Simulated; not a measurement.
# ReW3: a relaxation, part 3 of 3

The task: find the equilibrium cell of ReW3.

DFT PBEsol, scalar-relativistic, plane waves, PAW. The steps go on from the part before.

### 4 Relaxing cell and atoms

input.yaml

```yaml
crystal:
  lattice:
    - [1.56938003, -2.2235790047, 0.0]
    - [1.56938003, 2.2235790047, 0.0]
    - [0.0, 0.0, 8.8262769781]
  atoms:
    - { symbol: Re, position: [0.0, 0.0, 0.0] }
    - { symbol: W, position: [0.5, 0.5, 0.7522227704] }
    - { symbol: W, position: [0.0, 0.0, 0.5] }
    - { symbol: W, position: [0.5, 0.5, 0.2477772296] }
basis:
  ecutwfc: 420
kpoints:
  mp_grid: { grid: [16, 16, 6] }
hamiltonian:
  xc: pbesol
scf:
  occupations: { method: gaussian, width: 0.1 }
output:
  forces: true
  stress: true
  eigenvalues: true
relax:
  adjacent_minimum: "off"
  f_tol: 0.005
  max_steps: 80
  cell: { stress_tol: 0.05 }
```

The run is started by

```console
$ dft run input.yaml --threads 2 --pin off --max-ram 5120MiB --backend cpu --events-out ev --progress --plain --runs-dir out
```

The program printed:

```text
Warning: RAYON_NUM_THREADS=2 ignored (pool sized by the plan → 2); use --threads N
Engine: dft, x86_64-unknown-linux-gnu
Pseudopotentials: kind: paw
Pseudopotential: Re, paw, valence charge 15, recommended cutoff 420 eV (normal), Re.paw
Pseudopotential: W, paw, valence charge 14, recommended cutoff 420 eV (normal), W.paw
Functional definition: PBEsol
  exchange = pbesol_x
  correlation = pbesol_c
Crystal: 4 atoms, lattice volume = 61.601 Å³
Basis set: ecut = 420 eV, 1227 PW (Γ), exchange–correlation on 40×40×120 points (8 copies of the dense FFT grid, shifted against one another)
Bands: 35, of which v1, the nominal top of the filled ones, is band 29 counted from 1 (28 counted from 0)
Symmetry: 8 space group operations
Space group: Cmmm (ITA 65), of the structure as read, at distance tolerance 3.9e-5 Å
k-points: 292 of 1536
Non-local potential: Re, projectors of the file, l = 0: 3, l = 1: 2, l = 2: 2, l = 3: 1
Non-local potential: W, projectors of the file, l = 0: 3, l = 1: 2, l = 2: 2, l = 3: 1
PAW form: soft (Blöchl's): semilocal exchange-correlation on the pseudo side does not see the compensation charge
PAW frozen core: Re, regenerated for the run's functional, and the local potential with it (the file was generated under x = pbe(κ = 0.804, μ = 0.2195149727645171), c = pbe(β = 0.06672455060314922))
PAW frozen core: W, regenerated for the run's functional, and the local potential with it (the file was generated under x = pbe(κ = 0.804, μ = 0.2195149727645171), c = pbe(β = 0.06672455060314922))
PAW one-centre angular grid: Re, 590 points (default); XC on 64 Gauss nodes
PAW one-centre angular grid: W, 590 points (default); XC on 64 Gauss nodes
Initial density: superposition of atomic densities (neutral atoms: chi_scale 0, normalization atom), corrected by the library's trained network
Initial wavefunctions: pseudopotential atomic-orbital guess
Functional: x = pbesol(κ = 0.804, μ = 0.12345679012345678), c = pbesol(β = 0.046)
SCF iter   1: F=—  HF=-41506.674542 eV  |F-HF|=—  |Δ(HF+E_count)|=         —  Δρ=6.69e-3  dr2=1.55e-1  ethr=1.77e-3  ⟨swp⟩=4.9  Hψ=35145  notcnv=0
preconditioner: auto → Kerker (q_TF=auto, 2.693 Å⁻¹)  [metal: Δε(μ)=0.002 eV  Ē_g=5.531 eV  σ=0.100 eV  W_gap=0.01  n_scr=18 (ndim 8)  ℏωp=23.7 eV  f_vac=0.000  D(μ)=3.09/eV (n_scr^D=34)]
SCF iter   2: F=—  HF=-41506.669390 eV  |F-HF|=—  |Δ(HF+E_count)|=   5.15e-3  Δρ=3.75e-3  dr2=5.65e-2  ethr=2.73e-4  ⟨swp⟩=1.0  Hψ=12556  notcnv=0
SCF iter   3: F=—  HF=-41506.666193 eV  |F-HF|=—  |Δ(HF+E_count)|=   3.20e-3  Δρ=4.86e-4  dr2=6.80e-4  ethr=9.92e-5  ⟨swp⟩=1.3  Hψ=9956  notcnv=0
SCF iter   4: F=—  HF=-41506.666077 eV  |F-HF|=—  |Δ(HF+E_count)|=   1.16e-4  Δρ=1.03e-4  dr2=3.48e-5  ethr=1.19e-6  ⟨swp⟩=2.0  Hψ=13321  notcnv=0
SCF iter   5: F=—  HF=-41506.666065 eV  |F-HF|=—  |Δ(HF+E_count)|=   1.26e-5  Δρ=2.78e-5  dr2=5.83e-7  ethr=6.10e-8  ⟨swp⟩=1.5  Hψ=10246  notcnv=0
SCF iter   6: F=-41506.666064 eV  HF=-41506.666064 eV  |F-HF|=7.36e-9  |Δ(HF+E_count)|=   1.11e-7  Δρ=4.28e-6  dr2=1.21e-8  ethr=1.75e-10  ⟨swp⟩=8.7  Hψ=43855  notcnv=0
SCF 1 converged in 6 iterations: F = -41506.666064 eV  dr2 = 1.21e-8
relax step   1: F+E_penalty+E_count = -41506.66606439 eV  Δ(F+E_penalty+E_count) = +0.000e0 eV  max|allowed force component| = 8.813e-3 eV/Å  Δτ_max = 0.0000 Å  P = +0.528 GPa  Ω = 61.601 Å³  (6 SCF iters, dr2 threshold 1.00e-7 eV, accepted)
Crystal: 4 atoms, lattice volume = 61.951 Å³
Basis set: ecut = 420 eV, 1235 PW (Γ), exchange–correlation on 40×40×120 points (8 copies of the dense FFT grid, shifted against one another)
Initial density: handed on by an earlier stage of this run
Initial wavefunctions: those handed on with the density
iter 1 solved again at ethr=2.72e-6 eV; its pass at ethr=3.10e-3 eV (dr2=1.55e-3 eV) is discarded
SCF iter   1: F=—  HF=-41506.664750 eV  |F-HF|=—  |Δ(HF+E_count)|=         —  Δρ=1.93e-3  dr2=1.46e-3  ethr=2.72e-6  ⟨swp⟩=2.0  Hψ=56380  notcnv=0
preconditioner: auto → Kerker (q_TF=auto, 2.691 Å⁻¹)  [metal: Δε(μ)=0.010 eV  Ē_g=5.488 eV  σ=0.100 eV  W_gap=0.05  n_scr=18 (ndim 8)  ℏωp=23.6 eV  f_vac=0.000  D(μ)=3.18/eV (n_scr^D=34)]
SCF iter   2: F=—  HF=-41506.664463 eV  |F-HF|=—  |Δ(HF+E_count)|=   2.87e-4  Δρ=1.11e-3  dr2=5.21e-4  ethr=2.55e-6  ⟨swp⟩=1.0  Hψ=10220  notcnv=0
SCF iter   3: F=—  HF=-41506.664311 eV  |F-HF|=—  |Δ(HF+E_count)|=   1.52e-4  Δρ=1.02e-4  dr2=4.01e-6  ethr=9.14e-7  ⟨swp⟩=2.3  Hψ=13742  notcnv=0
SCF iter   4: F=—  HF=-41506.664305 eV  |F-HF|=—  |Δ(HF+E_count)|=   6.14e-6  Δρ=1.16e-5  dr2=1.35e-7  ethr=7.03e-9  ⟨swp⟩=2.4  Hψ=17839  notcnv=0
iter 5 did not close the SCF: its close was put off for the readings that it lacked (scf_convergence_deferred on its scf_iter line)
SCF iter   5: F=-41506.664305 eV  HF=-41506.664305 eV  |F-HF|=1.06e-8  |Δ(HF+E_count)|=   1.06e-8  Δρ=2.17e-6  dr2=1.19e-8  ethr=2.37e-10  ⟨swp⟩=1.4  Hψ=11807  notcnv=0
SCF iter   6: F=-41506.664305 eV  HF=-41506.664305 eV  |F-HF|=3.71e-10  |Δ(HF+E_count)|=   1.19e-9  Δρ=5.19e-7  dr2=4.53e-10  ethr=2.10e-11  ⟨swp⟩=2.1  Hψ=25287  notcnv=0
the search or the solves at the SCF's close seem to have found levels that the self-consistency loop had missed (the run counts 1). By its estimate they hold under 1e-12 electrons; where the run keeps them, the occupations were computed again with them
SCF 2 converged in 6 iterations: F = -41506.664305 eV  dr2 = 4.53e-10
relax step   2: F+E_penalty+E_count = -41506.66430463 eV  Δ(F+E_penalty+E_count) = +1.760e-3 eV  max|allowed force component| = 1.211e-2 eV/Å  Δτ_max = 0.0000 Å  P = -1.390 GPa  Ω = 61.951 Å³  energy of the carried Pulay correction = -1.862e-4 eV  (6 SCF iters, dr2 threshold 4.00e-7 eV, rejected (line search))
Crystal: 4 atoms, lattice volume = 61.699 Å³
Basis set: ecut = 420 eV, 1219 PW (Γ), exchange–correlation on 40×40×120 points (8 copies of the dense FFT grid, shifted against one another)
iter 1 solved again at ethr=6.11e-7 eV; its pass at ethr=3.10e-3 eV (dr2=3.48e-4 eV) is discarded
SCF iter   1: F=—  HF=-41506.668049 eV  |F-HF|=—  |Δ(HF+E_count)|=         —  Δρ=1.06e-3  dr2=4.27e-4  ethr=6.11e-7  ⟨swp⟩=2.9  Hψ=55471  notcnv=0
preconditioner: auto → Kerker (q_TF=auto, 2.693 Å⁻¹)  [metal: Δε(μ)=0.002 eV  Ē_g=5.514 eV  σ=0.100 eV  W_gap=0.01  n_scr=18 (ndim 8)  ℏωp=23.6 eV  f_vac=0.000  D(μ)=3.13/eV (n_scr^D=34)]
SCF iter   2: F=—  HF=-41506.667977 eV  |F-HF|=—  |Δ(HF+E_count)|=   7.14e-5  Δρ=6.05e-4  dr2=1.53e-4  ethr=6.11e-7  ⟨swp⟩=1.0  Hψ=10221  notcnv=0
SCF iter   3: F=—  HF=-41506.667940 eV  |F-HF|=—  |Δ(HF+E_count)|=   3.75e-5  Δρ=5.76e-5  dr2=1.59e-6  ethr=2.68e-7  ⟨swp⟩=2.3  Hψ=13269  notcnv=0
SCF iter   4: F=—  HF=-41506.667932 eV  |F-HF|=—  |Δ(HF+E_count)|=   8.27e-6  Δρ=7.55e-6  dr2=4.90e-8  ethr=2.79e-9  ⟨swp⟩=2.2  Hψ=17137  notcnv=0
SCF iter   5: F=—  HF=-41506.667932 eV  |F-HF|=—  |Δ(HF+E_count)|=   5.05e-9  Δρ=1.34e-6  dr2=4.45e-9  ethr=8.59e-11  ⟨swp⟩=1.4  Hψ=11176  notcnv=0
SCF iter   6: F=—  HF=-41506.667932 eV  |F-HF|=—  |Δ(HF+E_count)|=  4.22e-10  Δρ=3.06e-7  dr2=1.23e-10  ethr=7.81e-12  ⟨swp⟩=1.4  Hψ=10394  notcnv=0
SCF iter   7: F=-41506.667932 eV  HF=-41506.667932 eV  |F-HF|=0.00e0  |Δ(HF+E_count)|=    0.00e0  Δρ=5.54e-8  dr2=5.01e-12  ethr=1.00e-12  ⟨swp⟩=5.0  Hψ=34325  notcnv=0
SCF 3 converged in 7 iterations: F = -41506.667932 eV  dr2 = 5.01e-12
relax step   3: F+E_penalty+E_count = -41506.66793173 eV  Δ(F+E_penalty+E_count) = -1.867e-3 eV  max|allowed force component| = 8.223e-4 eV/Å  Δτ_max = 0.0005 Å  P = -0.032 GPa  Ω = 61.699 Å³  energy of the carried Pulay correction = -5.223e-5 eV  (7 SCF iters, accepted)
Crystal: 4 atoms, lattice volume = 61.689 Å³
iter 1 solved again at ethr=7.04e-9 eV; its pass at ethr=3.10e-3 eV (dr2=4.01e-6 eV) is discarded
SCF iter   1: F=—  HF=-41506.667949 eV  |F-HF|=—  |Δ(HF+E_count)|=         —  Δρ=5.76e-5  dr2=4.50e-6  ethr=7.04e-9  ⟨swp⟩=2.8  Hψ=46655  notcnv=0
preconditioner: auto → Kerker (q_TF=auto, 2.693 Å⁻¹)  [metal: Δε(μ)=0.003 eV  Ē_g=5.516 eV  σ=0.100 eV  W_gap=0.02  n_scr=18 (ndim 8)  ℏωp=23.6 eV  f_vac=0.000  D(μ)=3.13/eV (n_scr^D=34)]
SCF iter   2: F=—  HF=-41506.667940 eV  |F-HF|=—  |Δ(HF+E_count)|=   8.81e-6  Δρ=3.26e-5  dr2=1.66e-6  ethr=7.04e-9  ⟨swp⟩=1.0  Hψ=10220  notcnv=0
SCF iter   3: F=—  HF=-41506.667940 eV  |F-HF|=—  |Δ(HF+E_count)|=   1.79e-7  Δρ=3.28e-6  dr2=2.86e-8  ethr=2.91e-9  ⟨swp⟩=1.1  Hψ=10281  notcnv=0
iter 4 did not close the SCF: its close was put off for the readings that it lacked (scf_convergence_deferred on its scf_iter line)
SCF iter   4: F=-41506.667940 eV  HF=-41506.667940 eV  |F-HF|=1.47e-9  |Δ(HF+E_count)|=   5.77e-9  Δρ=9.21e-7  dr2=1.67e-9  ethr=5.02e-11  ⟨swp⟩=2.0  Hψ=12107  notcnv=0
iter 5 did not close the SCF: its close was put off for the readings that it lacked (scf_convergence_deferred on its scf_iter line)
SCF iter   5: F=-41506.667940 eV  HF=-41506.667940 eV  |F-HF|=2.91e-11  |Δ(HF+E_count)|=  2.47e-10  Δρ=2.43e-7  dr2=3.22e-11  ethr=2.92e-12  ⟨swp⟩=2.1  Hψ=13083  notcnv=0
SCF iter   6: F=-41506.667940 eV  HF=-41506.667940 eV  |F-HF|=2.91e-11  |Δ(HF+E_count)|=  7.28e-12  Δρ=4.19e-8  dr2=5.05e-12  ethr=1.00e-12  ⟨swp⟩=1.6  Hψ=22263  notcnv=0
SCF 4 converged in 6 iterations: F = -41506.667940 eV  dr2 = 5.05e-12
relax step   4: F+E_penalty+E_count = -41506.66794010 eV  Δ(F+E_penalty+E_count) = -8.378e-6 eV  max|allowed force component| = 5.856e-4 eV/Å  Δτ_max = 0.0000 Å  P = +0.021 GPa  Ω = 61.689 Å³  energy of the carried Pulay correction = -4.702e-5 eV  (6 SCF iters, dr2 threshold 1.04e-8 eV, accepted)
Initial wavefunctions: pseudopotential atomic-orbital guess (no wavefunctions were taken with the density)
iter 1 solved again at ethr=1.17e-8 eV; its pass at ethr=3.10e-3 eV (dr2=6.68e-6 eV) is discarded
SCF iter   1: F=—  HF=-41506.667993 eV  |F-HF|=—  |Δ(HF+E_count)|=         —  Δρ=3.03e-5  dr2=2.26e-8  ethr=1.17e-8  ⟨swp⟩=4.1  Hψ=66160  notcnv=0
SCF iter   2: F=—  HF=-41506.667985 eV  |F-HF|=—  |Δ(HF+E_count)|=   8.67e-6  Δρ=1.55e-5  dr2=5.78e-9  ethr=3.97e-11  ⟨swp⟩=2.2  Hψ=18443  notcnv=0
SCF iter   3: F=—  HF=-41506.667985 eV  |F-HF|=—  |Δ(HF+E_count)|=   6.16e-9  Δρ=5.64e-7  dr2=5.54e-11  ethr=1.01e-11  ⟨swp⟩=1.6  Hψ=15044  notcnv=0
iter 4 did not close the SCF: its close was put off for the readings that it lacked (scf_convergence_deferred on its scf_iter line)
SCF iter   4: F=-41506.667985 eV  HF=-41506.667985 eV  |F-HF|=7.28e-12  |Δ(HF+E_count)|=  7.28e-12  Δρ=1.46e-7  dr2=8.97e-12  ethr=1.00e-12  ⟨swp⟩=1.0  Hψ=10220  notcnv=0
iter 5 did not close the SCF: its close was put off for the readings that it lacked (scf_convergence_deferred on its scf_iter line)
SCF iter   5: F=-41506.667985 eV  HF=-41506.667985 eV  |F-HF|=7.28e-12  |Δ(HF+E_count)|=  7.28e-12  Δρ=1.63e-8  dr2=4.07e-13  ethr=1.00e-12  ⟨swp⟩=1.0  Hψ=10220  notcnv=0
iter 6 did not close the SCF: its close was put off for the readings that it lacked (scf_convergence_deferred on its scf_iter line)
SCF iter   6: F=-41506.667985 eV  HF=-41506.667985 eV  |F-HF|=0.00e0  |Δ(HF+E_count)|=  7.28e-12  Δρ=4.23e-9  dr2=4.40e-14  ethr=1.00e-12  ⟨swp⟩=1.0  Hψ=10220  notcnv=0
iter 7 did not close the SCF: its close was put off for the readings that it lacked (scf_convergence_deferred on its scf_iter line)
SCF iter   7: F=-41506.667985 eV  HF=-41506.667985 eV  |F-HF|=0.00e0  |Δ(HF+E_count)|=  1.46e-11  Δρ=1.10e-9  dr2=2.58e-15  ethr=1.00e-12  ⟨swp⟩=1.0  Hψ=10220  notcnv=0
SCF iter   8: F=-41506.667985 eV  HF=-41506.667985 eV  |F-HF|=7.28e-12  |Δ(HF+E_count)|=    0.00e0  Δρ=1.50e-10  dr2=5.07e-17  ethr=1.00e-12  ⟨swp⟩=1.2  Hψ=21734  notcnv=0
SCF 5 converged in 8 iterations: F = -41506.667985 eV  dr2 = 5.07e-17
relax step   5: F+E_penalty+E_count = -41506.66798472 eV  Δ(F+E_penalty+E_count) = -4.461e-5 eV  max|allowed force component| = 5.861e-4 eV/Å  Δτ_max = 0.0000 Å  P = +0.021 GPa  Ω = 61.689 Å³  stress off target by 4.50e-2 GPa  SCF on the basis re-selected at this cell (its energy is not comparable with the rows above)  (8 SCF iters)
basis re-selected at this cell: Δ(F+E_penalty+E_count) = -4.461e-5 eV, ΔP = -0.000 GPa vs the last step (what re-selecting the basis moved, of the pressure what is left beyond the Pulay correction that the steps carried, after the strain that the cell walked since its last selection, with what the two solves' SCF thresholds leave and, on support functions, any second-order correction that the steps lacked; it is no measure of the basis error at this ecutwfc). This SCF's stress stands 4.50e-2 GPa from its target on what of the cell is left free (relax.cell.stress_tol is 5.00e-2 GPa) and its largest allowed force component is 5.86e-4 eV/Å (relax.f_tol is 5.00e-3 eV/Å): within both
SCF converged after 8 iterations
Free energy (F): -41506.667985 eV
Harris-Foulkes:  -41506.667985 eV  (|F-HF|=7.28e-12)
Internal energy: -41506.652323 eV  (E = F + TS)
E sigma→0 (E₀):  -41506.660154 eV
Entropy (-TS):   -0.015662 eV (-3.916 meV/atom)
Fermi energy:    23.289237 eV
--- Per-component energies (eV) ---
  E_band       = -314.427248
  E_kinetic    = 1893.814862
  E_local      = -2566.666992  (includes V_loc(G=0)·N_el)
  E_nonlocal   = 59.984879
  E_hartree    = 923.226329
  E_xc         = -1197.729694
  E_vxc        = -1020.999135  (∫ρ·V_xc dr)
  E_paw        = -33839.197965  (= ΣΔE_a)
  E_vpaw       = -527.013209  (= ΣTr[D̂ρ^β])
  E_aug_tail   = -0.000310  (compensation charges beyond the density's cutoff)
  E_ewald      = -6780.982071
  E_core_change = 0.898638  (= ΣΔE_core)
  E_smearing   = -0.015662  (= −TS)
  E_closure    = 0.000000  (closes the sum)
  Σ components = -41506.667985   (vs F -41506.667985, Δ=0.00e0)
--- Forces (eV/Å), atoms counted from 1 ---
  atom   1  Re     0.00000000     0.00000000     0.00000000
  atom   2  W      0.00000000     0.00000000    -0.00058606
  atom   3  W      0.00000000     0.00000000     0.00000000
  atom   4  W      0.00000000     0.00000000     0.00058606
  max |Σ_I F_I| component: 9.86e-32 eV/Å
--- Stress (GPa, compression-positive) ---
        0.045012       0.000000       0.000000
        0.000000       0.004828       0.000000
        0.000000       0.000000       0.012752
  P = ⅓ Tr σ = 0.0209 GPa (0.209 kbar)
--- Band table (eV; the first three rows and the last of 292) ---
  k-point 0: bands = ["-57.2784", "-50.8752", "-50.8612", "-50.6888", "-19.2395", "-18.8735", "-18.6640", "-15.5755", "-15.2308", "-14.7852", "-14.6981", "-14.6147", "-14.4755", "-14.4753", "-14.4530", "-14.3336", "13.2331", "15.6109", "15.7986", "16.6046", "19.0600", "20.2146", "20.5202", "20.8038", "21.1857", "21.4551", "21.6401", "21.7184", "23.7576", "23.8062", "24.2070", "24.2264", "24.7230", "24.7971", "25.2313"]
  k-point 1: bands = ["-57.2784", "-50.8753", "-50.8610", "-50.6888", "-19.2394", "-18.8735", "-18.6640", "-15.5864", "-15.2135", "-14.7867", "-14.6960", "-14.6212", "-14.4755", "-14.4753", "-14.4536", "-14.3336", "13.3162", "15.1274", "16.1552", "16.6406", "19.0755", "20.0775", "20.6852", "20.8951", "21.2659", "21.5224", "21.6565", "21.6732", "23.4577", "23.6375", "23.8267", "24.2263", "24.8357", "25.2395", "25.3476"]
  k-point 2: bands = ["-57.2784", "-50.8756", "-50.8607", "-50.6888", "-19.2392", "-18.8735", "-18.6640", "-15.6059", "-15.1805", "-14.7895", "-14.6921", "-14.6350", "-14.4755", "-14.4753", "-14.4547", "-14.3336", "13.5527", "14.5600", "16.3731", "16.7320", "19.1106", "19.9115", "20.9312", "21.0875", "21.5392", "21.5548", "21.6992", "21.6997", "22.8257", "23.0345", "23.8273", "24.2260", "24.9031", "25.1603", "25.3849"]
  k-point 291: bands = ["-57.1872", "-50.7369", "-50.7284", "-50.5626", "-19.5724", "-19.2498", "-19.0587", "-15.7613", "-15.6673", "-15.4425", "-15.3046", "-15.2533", "-15.1801", "-14.9743", "-14.9259", "-14.5703", "16.8557", "17.2981", "17.3160", "17.3994", "17.6333", "17.7549", "19.6399", "20.3569", "21.6132", "21.6548", "23.4180", "24.0115", "25.2502", "25.3966", "25.6263", "25.8153", "27.0237", "28.1283", "28.2242"]
--- Relaxed structure (4 steps of the walk, 3 accepted, 1 SCFs on fresh bases) ---
  F+E_penalty+E_count = -41506.66798472 eV   max|allowed force component| = 5.861e-4 eV/Å   (the final SCF, on the basis selected at the relaxed cell)
  cell:  # Å, volume = 61.6892 Å³
    - [1.567191111611851, -2.218994277739786, 0.0]
    - [1.567191111611851, 2.218994277739786, 0.0]
    - [0.0, 0.0, 8.86954499501319]
  atoms:
    - { symbol: Re, position: [0.0, 0.0, 1.5354749448375242e-21] }
    - { symbol: W, position: [0.5, 0.5, 0.7521723771168832] }
    - { symbol: W, position: [0.0, 0.0, 0.5] }
    - { symbol: W, position: [0.5, 0.5, 0.2478276228831167] }
```

It took 53 s on 2 threads of Intel Xeon 6975P-C (Granite Rapids), shared host; peak memory 0.77 GiB.

Step by step:

| step | energy from step 1 (eV/cell) | largest force component (eV/Å) | pressure (GPa) | volume (Å³) |
| --- | --- | --- | --- | --- |
| 1 | 0.0000 | 0.0088 | 0.53 | 61.60 |
| 2 | 0.0018 | 0.0121 | -1.39 | 61.95 |
| 3 | -0.0019 | 0.0008 | -0.03 | 61.70 |
| 4 | -0.0019 | 0.0006 | 0.02 | 61.69 |
| 5 | -0.0019 | 0.0006 | 0.02 | 61.69 |

Step 1 is the start. Step 5 repeats the geometry before it on a plane-wave basis chosen anew for that cell, so its energy need not be comparable with the rows above. Step 2 was tried and not accepted.

Lengths and angles in the start's conventional setting:

|  | before | after | change |
| --- | --- | --- | --- |
| a (Å) | 3.139 | 3.134 | -0.1 % |
| b (Å) | 4.447 | 4.438 | -0.2 % |
| c (Å) | 8.826 | 8.870 | +0.5 % |
| volume (Å³/atom) | 15.40 | 15.42 | +0.1 % |
| shortest distance (Å) | 2.692 | 2.700 | +0.3 % |
| space group (0.01 Å) | Cmmm | Cmmm | same |

Forces and stress were held to the start's 8 operations: a distortion of lower symmetry was not tested.

### 5 Results

What follows sums up all 3 parts. Changes of volume or cell count from the first structure of part 1.

```
                                                               quantity                                                                      value
                                            relaxed cell (conventional)  a = 3.134 Å, b = 4.438 Å, c = 8.870 Å, α = 90.00°, β = 90.00°, γ = 90.00°
                                                   space group (0.01 Å)                                                              Cmmm (No. 65)
                                                                 volume                                                              15.42 Å³/atom
formation energy (elements from runs with the same settings, not shown)                                                              +0.07 eV/atom
                                                        gap on the mesh                                                               none (metal)
```

What this shows: The relaxed volume is 3.1 % smaller than at the start. Spin-orbit coupling is left out for Re, W.
